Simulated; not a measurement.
# Li2RhN2 and its Li-free host: average intercalation voltage, by script

What average voltage does Li2RhN2 give? The task is an average intercalation voltage, for Li2RhN2 and its Li-free host.

All numbers are computed with the Python package of the program. Level of theory: DFT PBE, plane waves, PAW.

### Step 1. The system

Li2RhN2 P-3m1: It takes space group P-3m1 (No. 164, trigonal). The conventional cell has a = 3.221 Å, b = 3.221 Å, c = 5.076 Å, α = 90.00°, β = 90.00°, γ = 120.00°. Li (site symmetry 3m) is surrounded by 4 N at 2.00 to 2.21 Å. Rh (site symmetry -3m) is surrounded by 6 N at 2.14 Å. Around N (site symmetry 3m) lie 4 Li at 2.00 to 2.21 Å and 3 Rh at 2.14 Å.

Li Im-3m: Symmetry: Im-3m, No. 229, cubic system. Conventional cell: a = 3.509 Å, b = 3.509 Å, c = 3.509 Å, α = 90.00°, β = 90.00°, γ = 90.00°. Around Li (site symmetry m-3m) lie 8 Li at 3.04 Å.

RhN2 P-3m1: It takes space group P-3m1 (No. 164, trigonal). Conventional cell: a = 3.221 Å, b = 3.221 Å, c = 5.076 Å, α = 90.00°, β = 90.00°, γ = 120.00°. Rh (site symmetry -3m) has 6 N at 2.14 Å as nearest neighbours. Around N (site symmetry 3m) lie 3 Rh at 2.14 Å.

li2rhn2_li2rhn2.xyz, read by the script:

```xyz
5
Lattice="3.22146264 0.0 0.0 -1.61073132 2.78986848 0.0 0.0 0.0 5.07596605" Properties=species:S:1:pos:R:3 pbc="T T T"
Li    1.61073134    0.92995615    1.79937920
Li   -0.00000002    1.85991233    3.27658684
Rh    0.00000000    0.00000000    0.00000000
N     1.61073134    0.92995615    4.01352574
N    -0.00000002    1.85991233    1.06244030
```

li2rhn2_li.xyz, read by the script:

```xyz
1
Lattice="-1.75465 1.75465 1.75465 1.75465 -1.75465 1.75465 1.75465 1.75465 -1.75465" Properties=species:S:1:pos:R:3 pbc="T T T"
Li    0.00000000    0.00000000    0.00000000
```

### Step 2. The code

File run_voltage.py:

```python
"""Average voltage of RhN2 against Li metal, after relaxing cells and atoms."""

from collections import Counter

import dft as az
from ase.data import atomic_masses, atomic_numbers
import numpy as np


def compute(name, crystal):
    calc = crystal.calculation()
    calc = calc.functional(az.Functional.PBE)
    calc = calc.basis(19 * az.Ha)
    calc = calc.kpoints(spacing=0.15).occupations("fermi_dirac", width=0.1)
    calc = calc.band_table()
    calc = calc.relax(force_tolerance=0.03, max_steps=40, cell=True)
    return calc.run(threads=1, pin="off")


def counts(outcome):
    return Counter(site.symbol for site in outcome.lattice.sites)


def gap_ev(outcome):
    # nan where the run reports no band edges: a metal, overlapping bands, or a gap that is small against the smearing
    edges = outcome.report.get("band_edges_ev")
    return edges[1] - edges[0] if edges else float("nan")


def main() -> None:
    phases = {}
    li2rhn2 = az.Crystal.from_extxyz("li2rhn2_li2rhn2.xyz")
    phases["Li2RhN2"] = li2rhn2
    li = az.Crystal.from_extxyz("li2rhn2_li.xyz")
    phases["Li"] = li
    # empty the sites of the mobile ion
    host = phases["Li2RhN2"].resolved()
    for site in phases["Li2RhN2"].resolved().sites:
        if site.symbol == "Li":
            host = host.vacancy("Li", at=site.position)
    phases["RhN2"] = host.resolved()

    done = {name: compute(name, crystal) for name, crystal in phases.items()}

    full, empty, metal = done["Li2RhN2"], done["RhN2"], done["Li"]
    n = counts(full)["Li"]
    reaction = full.report["energy_sigma0_ev"] - empty.report["energy_sigma0_ev"] - n * metal.report["energy_sigma0_ev"] / len(metal.lattice.sites)
    voltage = -reaction / n
    v_full, v_empty = (abs(np.linalg.det(o.lattice.cell_ang)) for o in (full, empty))
    print(f"average voltage {voltage:.3f} V for {n} Li per cell")
    print(f"cell volume {v_empty:.2f} -> {v_full:.2f} A^3 on insertion ({100 * (v_full / v_empty - 1):+.1f} %)")
    print("gaps on the mesh (eV): full", round(gap_ev(full), 2), "empty", round(gap_ev(empty), 2))
    mass = sum(k * atomic_masses[atomic_numbers[e]] for e, k in counts(full).items())
    capacity = 26801 * 1 * n / mass
    print(f"capacity {capacity:.0f} mAh/g of the full compound, energy {capacity * voltage:.0f} Wh/kg")


if __name__ == "__main__":
    main()
```

### Step 3. What the engine is handed

The engine receives this input (first run):

```yaml
crystal:
  lattice:
    - [3.22146264, 0.0, 0.0]
    - [-1.61073132, 2.78986848, 0.0]
    - [0.0, 0.0, 5.07596605]
  atoms:
    - { symbol: Li, position: [0.6666666710828276, 0.333333329748935, 0.3544899990022589] }
    - { symbol: Li, position: [0.33333332891717243, 0.6666666702510651, 0.6455099990276727] }
    - { symbol: Rh, position: [0.0, 0.0, 0.0] }
    - { symbol: "N", position: [0.6666666710828276, 0.333333329748935, 0.7906919984226451] }
    - { symbol: "N", position: [0.33333332891717243, 0.6666666702510651, 0.20930799960728658] }
basis:
  ecutwfc: 517.016338673772
kpoints:
  mp_grid:
    kspacing: 0.15
hamiltonian:
  xc: pbe
scf:
  occupations:
    method: fermi_dirac
    width: 0.1
relax:
  f_tol: 0.03
  max_steps: 40
  cell: {}
output:
  eigenvalues: true
```

### Step 4. Running it

The run is started by

```console
python run_voltage.py
```

Output:

```text
average voltage 2.357 V for 2 Li per cell
cell volume 35.28 -> 45.07 A^3 on insertion (+27.7 %)
gaps on the mesh (eV): full nan empty nan
capacity 370 mAh/g of the full compound, energy 873 Wh/kg
```

It took 2 min on 1 thread of Intel Xeon 6975P-C (Granite Rapids), shared host; peak memory 0.65 GiB.

### Step 5. Inputs of later runs

The engine's inputs for the other runs:

Run 2, against run 1:

```diff
@@ -3,3 +3,3 @@
-    - [3.22146264, 0.0, 0.0]
-    - [-1.61073132, 2.78986848, 0.0]
-    - [0.0, 0.0, 5.07596605]
+    - [-1.75465, 1.75465, 1.75465]
+    - [1.75465, -1.75465, 1.75465]
+    - [1.75465, 1.75465, -1.75465]
@@ -7,5 +7 @@
-    - { symbol: Li, position: [0.6666666710828276, 0.333333329748935, 0.3544899990022589] }
-    - { symbol: Li, position: [0.33333332891717243, 0.6666666702510651, 0.6455099990276727] }
-    - { symbol: Rh, position: [0.0, 0.0, 0.0] }
-    - { symbol: "N", position: [0.6666666710828276, 0.333333329748935, 0.7906919984226451] }
-    - { symbol: "N", position: [0.33333332891717243, 0.6666666702510651, 0.20930799960728658] }
+    - { symbol: Li, position: [0.0, 0.0, 0.0] }
```

Run 3, against run 1:

```diff
@@ -7,2 +6,0 @@
-    - { symbol: Li, position: [0.6666666710828276, 0.333333329748935, 0.3544899990022589] }
-    - { symbol: Li, position: [0.33333332891717243, 0.6666666702510651, 0.6455099990276727] }
```

### Step 6. The runs side by side

One row for each of the 3 runs:

```csv
run,system,space group at the end,energy (eV/atom),final volume (Å³/atom),pressure (GPa),SCF cycles in all,CPU time (s)
1,Li2RhN2 (5 atoms),P-3m1,-1516.1168,9.01,0.03,27,41
2,Li (1 atom),Im-3m,-204.6858,20.22,0.04,15,3.8
3,RhN2 (3 atoms),P-3m1,-2388.8325,11.76,-0.01,65,75
```

Energies are extrapolated to zero smearing width, as in the script. Totals carry meaning only in balanced differences at one level of theory.

### Step 7. How the relaxation of run 1 went

Step by step:

| step | E - E(step 1) (eV/cell) | largest force component (eV/Å) | pressure (GPa) | volume (Å³) |
| --- | --- | --- | --- | --- |
| 1 | 0.0000 | 0.0535 | -2.29 | 45.62 |
| 2 | -0.0048 | 0.0353 | -0.80 | 45.25 |
| 3 | -0.0057 | 0.0112 | 0.04 | 45.05 |
| 4 | -0.0057 | 0.0050 | 0.03 | 45.07 |
| 5 | -0.0057 | 0.0050 | 0.03 | 45.07 |

Step 1 is the start. Step 5 repeats the geometry before it on a plane-wave basis chosen anew for that cell, so its energy need not be comparable with the rows above.

|  | before | after | change |
| --- | --- | --- | --- |
| a (Å) | 3.221 | 3.198 | -0.7 % |
| b (Å) | 3.221 | 3.198 | -0.7 % |
| c (Å) | 5.076 | 5.088 | +0.2 % |
| volume (Å³/atom) | 9.12 | 9.01 | -1.2 % |
| shortest distance (Å) | 2.001 | 1.987 | -0.7 % |
| space group (0.01 Å) | P-3m1 | P-3m1 | same |

Forces and stress were held to the start's 12 operations: a distortion of lower symmetry was not tested.

### Step 8. Path of the relaxation of run 2

Step by step:

```
step  energy from step 1 (eV/cell)  largest force component (eV/Å)  pressure (GPa)  volume (Å³)
   1                        0.0000                          0.0000           -0.79        21.61
   2                       -0.0023                          0.0000           -0.47        21.03
   3                       -0.0034                          0.0000            0.04        20.22
   4                       -0.0034                          0.0000            0.04        20.22
```

Step 1 is the start. Step 4 repeats the geometry before it on a plane-wave basis chosen anew for that cell, so its energy need not be comparable with the rows above.

Lengths and angles in the start's conventional setting:

|  | before | after | change |
| --- | --- | --- | --- |
| a (Å) | 3.509 | 3.433 | -2.2 % |
| b (Å) | 3.509 | 3.433 | -2.2 % |
| c (Å) | 3.509 | 3.433 | -2.2 % |
| volume (Å³/atom) | 21.61 | 20.22 | -6.4 % |
| shortest distance (Å) | 3.039 | 2.973 | -2.2 % |
| space group (0.01 Å) | Im-3m | Im-3m | same |

Forces and stress were held to the start's 48 operations: a distortion of lower symmetry was not tested.

### Step 9. Outcome

```
       quantity      value
average voltage    2.357 V
       capacity  370 mAh/g
  runs compared          3
```

In words: The voltage is an average between the two end compositions, without entropy or volume terms. The average voltage against Li metal is 2.357 V for 2 Li a cell, and insertion changes the volume by +27.7 %. In run 1, the volume shrank by 1.2 % over 3 moves, and the space group stayed P-3m1. In run 2, the volume shrank by 6.4 % over 2 moves, and the space group stayed Im-3m. Reading the output:
- Spin is left out of this run.
- The emptied host keeps the framework's symmetry and may not be a stable phase; the voltage is an average over full removal at zero temperature. Mesh, spin state and self-interaction can shift such a voltage by tenths of a volt. It is a formal energy of removing every such ion; where the cations can't give all the electrons, the anions are oxidised, and no electrode works so. Whether this is the phase that is stable at ambient conditions was not tested.
